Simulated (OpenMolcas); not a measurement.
# CHClGeNO (SMILES O=C=[N][GeH][Cl]): a chain of runs, part 4 of 4

OpenMolcas 26.06. Earlier steps stand in the parts before.

**6. An energy scan at MC-PDFT[tPBE](3,3)/ANO-RCC-VDZP (DKH2, RICD fitting) (run 5)**

File step5.input:

```
>>> EXPORT MOLCAS_PRINT=2
>>> COPY $CurrDir/step2.RasOrb $Project.RasOrb
>>> ForEach K in (1, 2, 3, 4, 5, 6, 7, 8, 9)
&gateway
coord=$CurrDir/point$K.xyz
basis=ANO-RCC-VDZP
group=NoSym
ricd
&seward
&rasscf
fileorb=$Project.RasOrb
spin=2
nactel=3 0 0
inactive=34
ras2=3
orblisting=Nothing
&mcpdft
ksdft=T:PBE
>>> EndDo
```

Started as:

```
export MOLCAS_MEM=1860
pymolcas step5.input > step5.log
```

The program printed:

```text
--- Start Module: gateway ---

                                              &GATEWAY

                       available to each process: 1.9 GB of memory, 1 thread

++    Symmetry information:
      ---------------------

                    Character Table for C1

                             E
                    a        1  x, y, xy, Rz, z, xz, Ry, yz, Rx, I
--

++    Basis set information:
      ----------------------

      Basis set label: O.ANO-RCC...3S2P1D.

      Electronic valence basis set:
      ------------------
      Associated Effective Charge   8.000000 au
      Associated Actual Charge      8.000000 au
      Nuclear Model: Point charge

      Shell  nPrim  nBasis  Cartesian Spherical Contaminant
         s      14       3        X
         p       9       2        X
         d       4       1                 X

      Basis set label: C.ANO-RCC...3S2P1D.

      Electronic valence basis set:
      ------------------
      Associated Effective Charge   6.000000 au
      Associated Actual Charge      6.000000 au
      Nuclear Model: Point charge

      Shell  nPrim  nBasis  Cartesian Spherical Contaminant
         s      14       3        X
         p       9       2        X
         d       4       1                 X

      Basis set label: N.ANO-RCC...3S2P1D.

      Electronic valence basis set:
      ------------------
      Associated Effective Charge   7.000000 au
      Associated Actual Charge      7.000000 au
      Nuclear Model: Point charge

      Shell  nPrim  nBasis  Cartesian Spherical Contaminant
         s      14       3        X
         p       9       2        X
         d       4       1                 X

      Basis set label: GE.ANO-RCC...5S4P2D.

      Electronic valence basis set:
      ------------------
      Associated Effective Charge  32.000000 au
      Associated Actual Charge     32.000000 au
      Nuclear Model: Point charge

      Shell  nPrim  nBasis  Cartesian Spherical Contaminant
         s      20       5        X
         p      17       4        X
         d      11       2                 X

      Basis set label: CL.ANO-RCC...4S3P1D.

      Electronic valence basis set:
      ------------------
      Associated Effective Charge  17.000000 au
      Associated Actual Charge     17.000000 au
      Nuclear Model: Point charge

      Shell  nPrim  nBasis  Cartesian Spherical Contaminant
         s      17       4        X
         p      12       3        X
         d       5       1                 X

      Basis set label: H.ANO-RCC...2S1P.

      Electronic valence basis set:
      ------------------
      Associated Effective Charge   1.000000 au
      Associated Actual Charge      1.000000 au
      Nuclear Model: Point charge

      Shell  nPrim  nBasis  Cartesian Spherical Contaminant
         s       8       2        X
         p       4       1        X
--

++    Molecular structure info:
      -------------------------

                    ************************************************
                    **** Cartesian Coordinates / bohr, angstrom ****
                    ************************************************

     Center  Label                x              y              z                     x              y              z
        1      O1               0.442408      -3.073092      -4.151600              0.234112      -1.626210      -2.196932
        2      C2              -0.062149      -1.944736      -2.336707             -0.032888      -1.029110      -1.236532
        3      N3              -0.690105      -0.875718      -0.424871             -0.365188      -0.463410      -0.224832
        4      GE4              0.107170       1.999689       1.321425              0.056712       1.058190       0.699268
        5      CL5              3.679108       1.844751       2.140682              1.946900       0.976200       1.132800
        6      H6              -1.412926       1.842086       3.818887             -0.747688       0.974790       2.020868

                    ***************************************
                    *    InterNuclear Distances / bohr    *
                    ***************************************

               1 O1            2 C2            3 N3            4 GE4           5 CL5           6 H6
    1 O1       0.000000
    2 C2       2.195814        0.000000
    3 N3       4.472085        2.278650        0.000000
    4 GE4      7.469906        5.382294        3.457335        0.000000
    5 CL5      8.617088        6.957314        5.750916        3.667959        0.000000
    6 H6       9.546198        7.352275        5.091013        2.927942        5.361454        0.000000

                    *******************************************
                    *    InterNuclear Distances / angstrom    *
                    *******************************************

               1 O1            2 C2            3 N3            4 GE4           5 CL5           6 H6
    1 O1       0.000000
    2 C2       1.161975        0.000000
    3 N3       2.366525        1.205810        0.000000
    4 GE4      3.952904        2.848187        1.829543        0.000000
    5 CL5      4.559967        3.681652        3.043254        1.941001        0.000000
    6 H6       5.051630        3.890657        2.694048        1.549400        2.837159        0.000000

                    **************************************
                    *    Valence Bond Angles / degree    *
                    **************************************
                          Atom centers                 Phi
                      1 O1       2 C2       3 N3       176.26
--

[... 144 lines left out ...]
      Convergence after 19 iterations
[... 12 lines left out ...]
      conf/sym  111     Coeff  Weight
[... 14 lines left out ...]
      RASSCF energy for state  1                  -2725.89441619
[... 42 lines left out ...]
      Dipole Moment (debye):
[... 142 lines left out ...]
      Wave function energy weight                0.00
[... 280 lines left out ...]
      Nuclear repulsion energy =  386.99569092
[... 89 lines left out ...]
      printout of CI-coefficients larger than  0.05 for root  1
[... 9 lines left out ...]
      *                                                    Final results                                                     *
[... 19 lines left out ...]
::    RASSCF root number  1 Total energy:  -2725.91732447
[... 116 lines left out ...]
      Spin density orbitals for root   1 are written to the SPDORB.1 file
[... 117 lines left out ...]
      Total MCPDFT energy for state   1                                 -2728.53377001
[... 297 lines left out ...]
      Convergence after 17 iterations
[... 12 lines left out ...]
      conf/sym  111     Coeff  Weight
[... 15 lines left out ...]
      RASSCF energy for state  1                  -2725.91136963
[... 42 lines left out ...]
      Dipole Moment (debye):
[... 142 lines left out ...]
      Wave function energy weight                0.00
[... 280 lines left out ...]
      Nuclear repulsion energy =  355.19448072
[... 89 lines left out ...]
      printout of CI-coefficients larger than  0.05 for root  1
[... 11 lines left out ...]
      *                                                    Final results                                                     *
[... 19 lines left out ...]
::    RASSCF root number  1 Total energy:  -2725.88649877
[... 116 lines left out ...]
      Spin density orbitals for root   1 are written to the SPDORB.1 file
[... 117 lines left out ...]
      Total MCPDFT energy for state   1                                 -2728.50461114
[... 297 lines left out ...]
      Convergence after 21 iterations
[... 12 lines left out ...]
      conf/sym  111     Coeff  Weight
[... 18 lines left out ...]
      RASSCF energy for state  1                  -2725.85395343
[... 42 lines left out ...]
      Dipole Moment (debye):
[... 143 lines left out ...]
      Wave function energy weight                0.00
[... 280 lines left out ...]
      Nuclear repulsion energy =  319.50444088
[... 89 lines left out ...]
      printout of CI-coefficients larger than  0.05 for root  1
[... 9 lines left out ...]
      *                                                    Final results                                                     *
[... 19 lines left out ...]
::    RASSCF root number  1 Total energy:  -2725.84665603
[... 117 lines left out ...]
      Spin density orbitals for root   1 are written to the SPDORB.1 file
[... 117 lines left out ...]
      Total MCPDFT energy for state   1                                 -2728.44045268
[... 297 lines left out ...]
      Convergence after 22 iterations
[... 12 lines left out ...]
      conf/sym  111     Coeff  Weight
[... 14 lines left out ...]
      RASSCF energy for state  1                  -2725.84688445
[... 42 lines left out ...]
      Dipole Moment (debye):
[... 143 lines left out ...]
      Wave function energy weight                0.00
[... 280 lines left out ...]
      Nuclear repulsion energy =  288.37176368
[... 89 lines left out ...]
      printout of CI-coefficients larger than  0.05 for root  1
[... 9 lines left out ...]
      *                                                    Final results                                                     *
[... 19 lines left out ...]
::    RASSCF root number  1 Total energy:  -2725.84672373
[... 117 lines left out ...]
      Spin density orbitals for root   1 are written to the SPDORB.1 file
[... 117 lines left out ...]
      Total MCPDFT energy for state   1                                 -2728.43734063
[... 297 lines left out ...]
      Convergence after  8 iterations
[... 12 lines left out ...]
      conf/sym  111     Coeff  Weight
[... 14 lines left out ...]
      RASSCF energy for state  1                  -2725.84653831
[... 42 lines left out ...]
      Dipole Moment (debye):
[... 60 lines left out ...]
      NBO located      0.989 non-bonded electrons on atom GE4
      NBO located      1.003 non-bonded electrons on atom GE4
      NBO located      0.998 non-bonded electrons on atom GE4
      NBO located      0.998 non-bonded electrons on atom GE4
      NBO located      0.999 non-bonded electrons on atom GE4
      NBO located      0.999 non-bonded electrons on atom GE4
      NBO located      0.999 non-bonded electrons on atom GE4
      NBO located      0.999 non-bonded electrons on atom GE4
      NBO located      1.000 non-bonded electrons on atom GE4
      NBO located      1.000 non-bonded electrons on atom GE4
      NBO located      1.000 non-bonded electrons on atom GE4
      NBO located      1.000 non-bonded electrons on atom GE4
      NBO located      1.000 non-bonded electrons on atom GE4
      NBO located      1.000 non-bonded electrons on atom GE4
      NBO located      1.000 non-bonded electrons on atom CL5
      NBO located      1.000 non-bonded electrons on atom CL5
      NBO located      1.000 non-bonded electrons on atom CL5
      NBO located      1.000 non-bonded electrons on atom CL5
      NBO located      1.000 non-bonded electrons on atom CL5
      NBO located      1.000 non-bonded electrons on atom CL5
      The remaining    9.558 electrons are to be considered as diffuse
--

--

      Average orbitals are written to the RASORB file
      Natural orbitals for root   1 are written to the RASORB.1 file
      Spin density orbitals for root   1 are written to the SPDORB.1 file

--- Stop Module: rasscf /rc=_RC_ALL_IS_WELL_ ---
--- Module rasscf spent 3 seconds ---

--- Start Module: mcpdft ---

                                              &MCPDFT

                       available to each process: 1.9 GB of memory, 1 thread

 ###############################################################################
 ###    WARNING: Deprecation warning: KSDF should be replaced                ###
 ###    with FUNC keyword                                                    ###
 ###############################################################################

++    Wave function specifications:
      -----------------------------

      Number of closed shell electrons          68
      Number of electrons in active shells       3
      Max number of holes in RAS1 space          0
      Max nr of electrons in RAS3 space          0
      Number of inactive orbitals               34
      Number of active orbitals                  3
      Number of secondary orbitals              55
      Spin quantum number                      0.5
      State symmetry                             1
      Number of CSFs                             8
      Number of RASSCF root(s) available         1
--

++    Orbital specifications:
      -----------------------

      Symmetry species                           1
                                                 a
      Frozen orbitals                            0
      Inactive orbitals                         34
      Active orbitals                            3
      RAS1 orbitals                              0
      RAS2 orbitals                              3
      RAS3 orbitals                              0
      Secondary orbitals                        55
      Deleted orbitals                           0
      Number of basis functions                 92
--

++    MCPDFT specifications:
      ----------------------

      Cholesky decomposition                     On
      Type of calculation                        MC-PDFT
      On-Top Functional                          T:PBE
      Exchange scaling factor                    1.00
      Correlation scaling factor                 1.00
      Wave function energy weight                0.00
--

      Numerical integration parameters
      --------------------------------
      Radial quadrature type:                         MHL
      Size of radial grid:                            75
      Lebedev angular grid:                           29
      Angular grid pruned with the crowding factor:  3.00E+00
                                 and fading factor:  6.00E+00
      Screening threshold for integral computation:   1.00E-11
      Radial quadrature accuracy:                     1.00E-25
      Maximum batch size:                             128
      AO values are stored on disk

++    DFT functional specifications:
      ------------------------------
      Using Libxc version: 6.2.2
      Please cite the following reference:
      S. Lehtola, C. Steigemann, M. J.T. Oliveira, and M. A.L. Marques.,  SoftwareX 7, 1–5 (2018) doi:10.1016/j.softx.2017.11.002

      * Perdew, Burke & Ernzerhof
        - J. P. Perdew, K. Burke, and M. Ernzerhof.,  Phys. Rev. Lett. 77, 3865 (1996) doi:10.1103/PhysRevLett.77.3865
        - J. P. Perdew, K. Burke, and M. Ernzerhof.,  Phys. Rev. Lett. 78, 1396 (1997) doi:10.1103/PhysRevLett.78.1396
      * Perdew, Burke & Ernzerhof
        - J. P. Perdew, K. Burke, and M. Ernzerhof.,  Phys. Rev. Lett. 77, 3865 (1996) doi:10.1103/PhysRevLett.77.3865
        - J. P. Perdew, K. Burke, and M. Ernzerhof.,  Phys. Rev. Lett. 78, 1396 (1997) doi:10.1103/PhysRevLett.78.1396
--
   File JOBOLD not found -- use JOBIPH.
      The MO-coefficients are taken from the file:
      JOBIPH
 Reference MC-SCF energies taken from JOBIPH

++    MC-PDFT RESULTS, STATE 0001
      ---------------------------

      MCSCF reference energy                                            -2725.84653830

      Integrated total density:                                                 71.000
      Integrated alpha density before functional transformation:                36.000
      Integrated  beta density before functional transformation:                35.000
      Integrated alpha density  after functional transformation:                36.387
      Integrated  beta density  after functional transformation:                34.613
      Integrated alpha tau     before functional transformation:                 0.000
      Integrated  beta tau     before functional transformation:                 0.000
      Integrated alpha tau      after functional transformation:                 0.000
      Integrated  beta tau      after functional transformation:                 0.000
      NOTE:
      Densities after transformation are intermediate quantities
      and should not be interpreted as real spin densities

      Exchange energy scaling factor                                          1.000000
      Correlation energy scaling factor                                       1.000000

      Integrated alpha exchange energy                                      -63.653486
      Integrated beta  exchange energy                                      -62.774852
      Integrated  correlation   energy                                       -2.909176

      Nuclear Repulsion energy                                            272.33669889
      CASSCF contribution energy                                        -2599.09958028
      On-top energy                                                      -129.33751363

      Total MCPDFT energy for state   1                                 -2728.43709391
--

::    MCPDFT root number  1 Total energy:  -2728.43709391

--- Stop Module: mcpdft /rc=_RC_ALL_IS_WELL_ ---
--- Module mcpdft spent 1 second ---

>>> END FOREACH

.##################.
.# Happy landing! #.
.##################.

    Timing: Wall=125.36 User=114.71 System=10.45
```

It took 2.1 min on 1 thread of Arm Neoverse V1, shared host; peak memory 0.24 GiB.

The scan, from its lowest point:

| Cl5–Ge4 (Å) | energy (kJ/mol) |
| --- | --- |
| 1.941 | 58.0 |
| 2.157 | 0.0 |
| 2.372 | 14.7 |
| 2.696 | 76.6 |
| 3.127 | 162.1 |
| 3.666 | 245.0 |
| 4.313 | 251.6 |
| 5.176 | 253.2 |
| 6.470 | 253.8 |

**7. Results**

The summary covers parts 1 to 4.

```
                                                         quantity           value
                             run 1, ROHF/ANO-RCC-MB: total energy  -2725.52375 Eh
                            run 1, ROHF/ANO-RCC-MB: dipole moment          4.07 D
                    run 2, CASSCF(3,3)/ANO-RCC-VDZP: total energy  -2725.91732 Eh
  run 2, CASSCF(3,3)/ANO-RCC-VDZP: dipole moment (CASSCF density)          3.28 D
       run 3, CASPT2(3,3)/ANO-RCC-VDZP: lowest energy of the scan  -2726.76953 Eh
    run 4, SC-NEVPT2(3,3)/ANO-RCC-VDZP: lowest energy of the scan  -2726.76761 Eh
run 5, MC-PDFT[tPBE](3,3)/ANO-RCC-VDZP: lowest energy of the scan  -2728.53377 Eh
```

Mulliken charges (run 1, ROHF/ANO-RCC-MB) run from -0.52 on N3 to +0.79 on Ge4; they depend strongly on the basis. Mulliken charges (run 2, CASSCF(3,3)/ANO-RCC-VDZP) run from -0.66 on N3 to +1.15 on Ge4; they depend strongly on the basis. The run (run 3, CASPT2(3,3)/ANO-RCC-VDZP) may have ended on a state above the lowest. The run (run 4, SC-NEVPT2(3,3)/ANO-RCC-VDZP) may have ended on a state above the lowest. The run (run 5, MC-PDFT[tPBE](3,3)/ANO-RCC-VDZP) may have ended on a state above the lowest.
